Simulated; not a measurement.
# The series with 48 electrons, Gd¹⁶⁺ to At³⁷⁺, part 2 of 2

What does a rising nuclear charge do to the levels of a fixed set of electrons? The series is run ion by ion, all in [Kr] 4d10 4f2.

The radial solver; scalar-relativistic Kohn-Sham, SCAN, spin-unpolarised, spherical densities, finite nucleus. In the logs a row gives level, spin channel, occupation and eigenvalue; Etot, Ekin, Encl (electron-nucleus), Eh (Hartree) and Exc are energies, all in hartree; err is the last residual, it the number of iterations.

### Step 13. Re²⁷⁺

The run's settings:

```text
Z 75
configuration [Kr] 4d10 4f2
relativity scalar-relativistic
functional scan,scan
spin unpolarised
nucleus finite rms 5.3698 fm
c 137.035999084
```

The program printed:

```text
1s      1   2.0000       -2669.09568972
2s      1   2.0000        -491.32502226
2p      1   6.0000        -432.87962726
3s      1   2.0000        -139.94402695
3p      1   6.0000        -122.58231539
3d      1  10.0000        -102.93585168
4s      1   2.0000         -53.25553408
4p      1   6.0000         -47.16536321
4d      1  10.0000         -39.63696015
4f      1   2.0000         -31.58896951
Etot -16356.817740717608
Ekin 18106.432688955556
Encl -38828.492594070325
Eh 4660.9637950284505
Exc -295.7216306312897
err 1.4739620669321596e-06
it 12
```

The top filled level is 4f, -859.58 eV.

### Step 14. Os²⁸⁺

The run's settings:

```text
Z 76
configuration [Kr] 4d10 4f2
relativity scalar-relativistic
functional scan,scan
spin unpolarised
nucleus finite rms 5.4126 fm
c 137.035999084
```

The program printed:

```text
1s      1   2.0000       -2752.37938759
2s      1   2.0000        -509.57072004
2p      1   6.0000        -448.15384656
3s      1   2.0000        -146.26375652
3p      1   6.0000        -128.09557616
3d      1  10.0000        -107.84184149
4s      1   2.0000         -56.19843444
4p      1   6.0000         -49.81747205
4d      1  10.0000         -42.02944952
4f      1   2.0000         -33.74918145
Etot -16883.85284596942
Ekin 18748.54601464644
Encl -40081.844745215945
Eh 4750.634456289517
Exc -301.18857168943134
err 1.4573916077665241e-06
it 12
```

The top filled level is 4f, -918.36 eV.

### Step 15. Ir²⁹⁺

The run's settings:

```text
Z 77
configuration [Kr] 4d10 4f2
relativity scalar-relativistic
functional scan,scan
spin unpolarised
nucleus finite rms 5.4032 fm
c 137.035999084
```

The program printed:

```text
1s      1   2.0000       -2837.36358409
2s      1   2.0000        -528.26975515
2p      1   6.0000        -463.73045896
3s      1   2.0000        -152.75342344
3p      1   6.0000        -133.74003401
3d      1  10.0000        -112.86294054
4s      1   2.0000         -59.22549813
4p      1   6.0000         -52.54057625
4d      1  10.0000         -44.48725680
4f      1   2.0000         -35.97351447
Etot -17420.89669859674
Ekin 19407.361605377882
Encl -41362.12287034007
Eh 4840.549623789628
Exc -306.6850574241817
err 1.4775926675572206e-06
it 12
```

Highest occupied level: 4f at -978.89 eV.

### Step 16. Pt³⁰⁺

The run's settings:

```text
Z 78
configuration [Kr] 4d10 4f2
relativity scalar-relativistic
functional scan,scan
spin unpolarised
nucleus finite rms 5.427 fm
c 137.035999084
```

The program printed:

```text
1s      1   2.0000       -2924.04257307
2s      1   2.0000        -547.42590015
2p      1   6.0000        -479.61117564
3s      1   2.0000        -159.41433709
3p      1   6.0000        -139.51627857
3d      1  10.0000        -117.99916432
4s      1   2.0000         -62.33727656
4p      1   6.0000         -55.33489836
4d      1  10.0000         -47.01039555
4f      1   2.0000         -38.26184955
Etot -17967.97148447188
Ekin 20082.913318362174
Encl -42669.39009060911
Eh 4930.716492275547
Exc -312.21120450049534
err 1.4925732812358816e-06
it 12
```

The top filled level is 4f, -1041.2 eV.

### Step 17. Au³¹⁺

The run's settings:

```text
Z 79
configuration [Kr] 4d10 4f2
relativity scalar-relativistic
functional scan,scan
spin unpolarised
nucleus finite rms 5.4371 fm
c 137.035999084
```

The program printed:

```text
1s      1   2.0000       -3012.46571835
2s      1   2.0000        -567.05114025
2p      1   6.0000        -495.79747166
3s      1   2.0000        -166.24969468
3p      1   6.0000        -145.42484517
3d      1  10.0000        -123.25052563
4s      1   2.0000         -65.53486044
4p      1   6.0000         -58.20065270
4d      1  10.0000         -49.59887136
4f      1   2.0000         -40.61406900
Etot -18525.235314176003
Ekin 20775.911006086935
Encl -44004.52691778875
Eh 5021.149284110796
Exc -317.76868658498233
err 1.527668502322085e-06
it 12
```

Highest occupied level: 4f at -1105.2 eV.

### Step 18. Hg³²⁺

The run's settings:

```text
Z 80
configuration [Kr] 4d10 4f2
relativity scalar-relativistic
functional scan,scan
spin unpolarised
nucleus finite rms 5.4648 fm
c 137.035999084
```

The program printed:

```text
1s      1   2.0000       -3102.64783691
2s      1   2.0000        -587.15262399
2p      1   6.0000        -512.29105111
3s      1   2.0000        -173.26162260
3p      1   6.0000        -151.46634804
3d      1  10.0000        -128.61709338
4s      1   2.0000         -68.81905309
4p      1   6.0000         -61.13808306
4d      1  10.0000         -52.25271090
4f      1   2.0000         -43.03007707
Etot -19092.762982445023
Ekin 21486.64712041265
Encl -45367.90904919774
Eh 5111.857129619221
Exc -323.3581832791523
err 1.5802209542246928e-06
it 12
```

Highest occupied level: 4f at -1170.9 eV.

### Step 19. Tl³³⁺

The run's settings:

```text
Z 81
configuration [Kr] 4d10 4f2
relativity scalar-relativistic
functional scan,scan
spin unpolarised
nucleus finite rms 5.4759 fm
c 137.035999084
```

The program printed:

```text
1s      1   2.0000       -3194.63928303
2s      1   2.0000        -607.74301996
2p      1   6.0000        -529.09347131
3s      1   2.0000        -180.45353811
3p      1   6.0000        -157.64137102
3d      1  10.0000        -134.09889950
4s      1   2.0000         -72.19103959
4p      1   6.0000         -64.14743232
4d      1  10.0000         -54.97193762
4f      1   2.0000         -45.50978001
Etot -19670.717519166574
Ekin 22215.871142325654
Encl -46760.46112227411
Eh 5202.853843589295
Exc -328.9813828074147
err 1.635785616554179e-06
it 12
```

Highest occupied level: 4f at -1238.4 eV.

### Step 20. Pb³⁴⁺

The run's settings:

```text
Z 82
configuration [Kr] 4d10 4f2
relativity scalar-relativistic
functional scan,scan
spin unpolarised
nucleus finite rms 5.5012 fm
c 137.035999084
```

The program printed:

```text
1s      1   2.0000       -3288.45503236
2s      1   2.0000        -628.82994950
2p      1   6.0000        -546.20652449
3s      1   2.0000        -187.82773007
3p      1   6.0000        -163.95057878
3d      1  10.0000        -139.69603508
4s      1   2.0000         -75.65169257
4p      1   6.0000         -67.22897081
4d      1  10.0000         -57.75659442
4f      1   2.0000         -48.05310412
Etot -20259.17637722284
Ekin 22963.892856249557
Encl -48182.57832793713
Eh 5294.148057606674
Exc -334.6389631419397
err 1.7057636119116049e-06
it 12
```

Highest occupied level: 4f at -1307.6 eV.

### Step 21. Bi³⁵⁺

The run's settings:

```text
Z 83
configuration [Kr] 4d10 4f2
relativity scalar-relativistic
functional scan,scan
spin unpolarised
nucleus finite rms 5.5211 fm
c 137.035999084
```

The program printed:

```text
1s      1   2.0000       -3384.14166044
2s      1   2.0000        -650.42605797
2p      1   6.0000        -563.63187843
3s      1   2.0000        -195.38766988
3p      1   6.0000        -170.39461003
3d      1  10.0000        -145.40855890
4s      1   2.0000         -79.20223728
4p      1   6.0000         -70.38296776
4d      1  10.0000         -60.60672065
4f      1   2.0000         -50.65997655
Etot -20858.295864837917
Ekin 23731.43858632225
Encl -49635.154536512506
Eh 5385.752583537197
Exc -340.33249818485626
err 1.791534677453079e-06
it 12
```

Highest occupied level: 4f at -1378.5 eV.

### Step 22. Po³⁶⁺

The run's settings:

```text
Z 84
configuration [Kr] 4d10 4f2
relativity scalar-relativistic
functional scan,scan
spin unpolarised
nucleus finite rms 5.5628 fm
c 137.035999084
```

The program printed:

```text
1s      1   2.0000       -3481.71379000
2s      1   2.0000        -672.53935363
2p      1   6.0000        -581.37141386
3s      1   2.0000        -203.13578256
3p      1   6.0000        -176.97417651
3d      1  10.0000        -151.23658164
4s      1   2.0000         -82.84360721
4p      1   6.0000         -73.60971897
4d      1  10.0000         -63.52237406
4f      1   2.0000         -53.33034165
Etot -21468.154868569443
Ekin 24518.82558745965
Encl -51118.59347085911
Eh 5477.67567504469
Exc -346.06266021467763
err 1.8868442310114033e-06
it 12
```

4f is the highest filled level (-1451.2 eV).

### Step 23. At³⁷⁺

The run's settings:

```text
Z 85
configuration [Kr] 4d10 4f2
relativity scalar-relativistic
functional scan,scan
spin unpolarised
nucleus finite rms 5.5391 fm
c 137.035999084
```

The program printed:

```text
1s      1   2.0000       -3581.28272194
2s      1   2.0000        -695.19321291
2p      1   6.0000        -599.42654635
3s      1   2.0000        -211.07809877
3p      1   6.0000        -183.68986204
3d      1  10.0000        -157.18009470
4s      1   2.0000         -86.57780541
4p      1   6.0000         -76.90948919
4d      1  10.0000         -66.50358353
4f      1   2.0000         -56.06412416
Etot -22089.07242085273
Ekin 25327.68392641519
Encl -52634.862204760895
Eh 5569.938706855912
Exc -351.83284936293717
err 1.991581544434805e-06
it 12
```

Highest occupied level: 4f at -1525.6 eV.

### Step 24. Summary of results

What follows sums up all 2 parts.

```
  ion  E (hartree)  ε(3d) (eV)  ε(4s) (eV)  ε(4p) (eV)  ε(4d) (eV)  ε(4f) (eV)  <r>(4f) (bohr)
Gd¹⁶⁺  -11189.7980     -1539.6     -713.72     -616.05     -480.16     -329.78          0.6290
Tb¹⁷⁺  -11613.3225     -1638.5     -769.82     -667.17     -525.59     -368.93          0.6024
Dy¹⁸⁺  -12045.7823     -1740.6     -828.04     -720.20     -572.82     -409.93          0.5785
Ho¹⁹⁺  -12487.3938     -1845.9     -888.39     -775.14     -621.86     -452.74          0.5567
Er²⁰⁺  -12938.1429     -1954.3     -950.87     -831.99     -672.70     -497.37          0.5368
Tm²¹⁺  -13398.1647     -2065.8     -1015.5     -890.75     -725.33     -543.79          0.5185
Yb²²⁺  -13867.4508     -2180.5     -1082.3     -951.41     -779.75     -592.00          0.5016
Lu²³⁺  -14346.1449     -2298.4     -1151.3     -1014.0     -835.95     -641.99          0.4859
Hf²⁴⁺  -14834.3732     -2419.3     -1222.4     -1078.5     -893.94     -693.74          0.4713
Ta²⁵⁺  -15332.1600     -2543.4     -1295.8     -1144.9     -953.70     -747.27          0.4576
 W²⁶⁺  -15839.6045     -2670.7     -1371.3     -1213.2     -1015.3     -802.55          0.4449
Re²⁷⁺  -16356.8177     -2801.0     -1449.2     -1283.4     -1078.6     -859.58          0.4328
Os²⁸⁺  -16883.8528     -2934.5     -1529.2     -1355.6     -1143.7     -918.36          0.4215
Ir²⁹⁺  -17420.8967     -3071.2     -1611.6     -1429.7     -1210.6     -978.89          0.4108
Pt³⁰⁺  -17967.9715     -3210.9     -1696.3     -1505.7     -1279.2     -1041.2          0.4007
Au³¹⁺  -18525.2353     -3353.8     -1783.3     -1583.7     -1349.7     -1105.2          0.3912
Hg³²⁺  -19092.7630     -3499.8     -1872.7     -1663.7     -1421.9     -1170.9          0.3821
Tl³³⁺  -19670.7175     -3649.0     -1964.4     -1745.5     -1495.9     -1238.4          0.3734
Pb³⁴⁺  -20259.1764     -3801.3     -2058.6     -1829.4     -1571.6     -1307.6          0.3652
Bi³⁵⁺  -20858.2959     -3956.8     -2155.2     -1915.2     -1649.2     -1378.5          0.3573
Po³⁶⁺  -21468.1549     -4115.4     -2254.3     -2003.0     -1728.5     -1451.2          0.3498
At³⁷⁺  -22089.0724     -4277.1     -2355.9     -2092.8     -1809.7     -1525.6          0.3427
```

Between Gd¹⁶⁺ and At³⁷⁺, 4f binds 4.63 times more strongly and its mean radius falls by a factor 1.84. The order of these tabulated levels, which need not hold every outer shell, does not change along the series. The configuration is held, so it need not be the ground state of every ion.

Run times: 22 timed runs behind this took 0.07 s of wall time each, on one thread (processor not recorded).
